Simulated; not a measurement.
**AlPt2: a trial structure relaxed**

Where does this trial cell of AlPt2 go when cell and atoms are let free?

Computed with an electronic-structure code (DFT PBE, scalar-relativistic, plane waves, PAW, unless a step's input says otherwise).

**1. The structure to begin with**

The structure is orthorhombic, space group Pnma (No. 62). Conventional cell: a = 5.413 Å, b = 4.077 Å, c = 7.944 Å, α = 90.00°, β = 90.00°, γ = 90.00°. Al (site symmetry m) is surrounded by 10 Pt at 2.54 to 2.91 Å. Around Pt (site symmetry m) lie 5 Al at 2.54 to 2.91 Å and 8 Pt at 2.78 to 3.05 Å. Around Pt (site symmetry m) lie 5 Al at 2.56 to 2.88 Å and 8 Pt at 2.82 to 3.05 Å.

Structure file:

```
CELL_PARAMETERS angstrom
5.41251 0.00000 0.00000
0.00000 4.07676 0.00000
0.00000 0.00000 7.94356
ATOMIC_POSITIONS crystal
Al 0.81190 0.75000 0.89690
Al 0.18810 0.25000 0.10310
Al 0.31190 0.75000 0.60310
Al 0.68810 0.25000 0.39690
Pt 0.45454 0.75000 0.29056
Pt 0.54546 0.25000 0.70944
Pt 0.95454 0.75000 0.20944
Pt 0.04546 0.25000 0.79056
Pt 0.34121 0.75000 0.93086
Pt 0.65879 0.25000 0.06914
Pt 0.84121 0.75000 0.56914
Pt 0.15879 0.25000 0.43086
```

The start is a polymorph listed in a database, not an invented cell.

**2. A first look at the guess**

The input, input.yaml:

```yaml
crystal:
  lattice:
    - [5.41251373, 0.0, 0.0]
    - [0.0, 4.0767622, 0.0]
    - [0.0, 0.0, 7.94356012]
  atoms:
    - { symbol: Al, position: [0.81190389, 0.75, 0.89690185] }
    - { symbol: Al, position: [0.18809611, 0.25, 0.10309815] }
    - { symbol: Al, position: [0.31190389, 0.75, 0.60309815] }
    - { symbol: Al, position: [0.68809611, 0.25, 0.39690185] }
    - { symbol: Pt, position: [0.45454007, 0.75, 0.29055941] }
    - { symbol: Pt, position: [0.54545993, 0.25, 0.70944059] }
    - { symbol: Pt, position: [0.95454007, 0.75, 0.20944059] }
    - { symbol: Pt, position: [0.04545993, 0.25, 0.79055941] }
    - { symbol: Pt, position: [0.34120774, 0.75, 0.93086147] }
    - { symbol: Pt, position: [0.65879226, 0.25, 0.06913853] }
    - { symbol: Pt, position: [0.84120774, 0.75, 0.56913853] }
    - { symbol: Pt, position: [0.15879226, 0.25, 0.43086147] }
basis:
  ecutwfc: 420
kpoints:
  mp_grid: { grid: [4, 4, 2] }
hamiltonian:
  xc: pbe
scf:
  occupations: { method: gaussian, width: 0.1 }
  lower_state_search: "off"
output:
  forces: true
  stress: true
  eigenvalues: true
```

Run with:

```
$ dft run input.yaml --threads 1 --pin off --max-ram 2560MiB --backend cpu --events-out ev --progress --plain --runs-dir out
```

Output, cut to the lines that bear on the results:

```text
Warning: RAYON_NUM_THREADS=1 ignored (pool sized by the plan → 1); use --threads N
[...]
Pseudopotentials: kind: paw
Pseudopotential: Al, paw, valence charge 3, recommended cutoff 420 eV (normal), Al.paw
Pseudopotential: Pt, paw, valence charge 18, recommended cutoff 420 eV (normal), Pt.paw
Functional definition: PBE
[...]
Crystal: 12 atoms, lattice volume = 175.279 Å³
Basis set: ecut = 420 eV, 3429 PW (Γ), exchange–correlation on 80×60×108 points (8 copies of the dense FFT grid, shifted against one another)
Bands: 94, of which v1, the nominal top of the filled ones, is band 78 counted from 1 (77 counted from 0)
Symmetry: 8 space group operations
Space group: Pnma (ITA 62), of the structure as read, at distance tolerance 5.6e-5 Å
[...]
Entropy (-TS):   -0.015875 eV (-1.323 meV/atom)
Fermi energy:    19.128266 eV
[...]
--- Forces (eV/Å), atoms counted from 1 ---
  atom   1  Al    -0.01051358    -0.00000000    -0.03302435
  atom   2  Al     0.01051358    -0.00000000     0.03302435
  atom   3  Al    -0.01051358    -0.00000000     0.03302435
  atom   4  Al     0.01051358    -0.00000000    -0.03302435
  atom   5  Pt     0.03652272     0.00000000    -0.05516616
  atom   6  Pt    -0.03652272     0.00000000     0.05516616
  atom   7  Pt     0.03652272     0.00000000     0.05516616
  atom   8  Pt    -0.03652272     0.00000000    -0.05516616
[...]
--- Stress (GPa, compression-positive) ---
        4.658044       0.000000       0.000000
        0.000000       5.294203       0.000000
        0.000000       0.000000       4.763841
  P = ⅓ Tr σ = 4.9054 GPa (49.054 kbar)
--- Band table (eV; the first three rows and the last of 18) ---
[...]
```

It took 11 s on 1 thread of Arm Neoverse V2, shared host; peak memory 0.53 GiB.

The probe gives pressure 4.9 GPa, largest force 0.12 eV/Å, gap on this mesh none (metal). A cheap, loose relaxation comes first.

(Continued in part 2 of 4.)
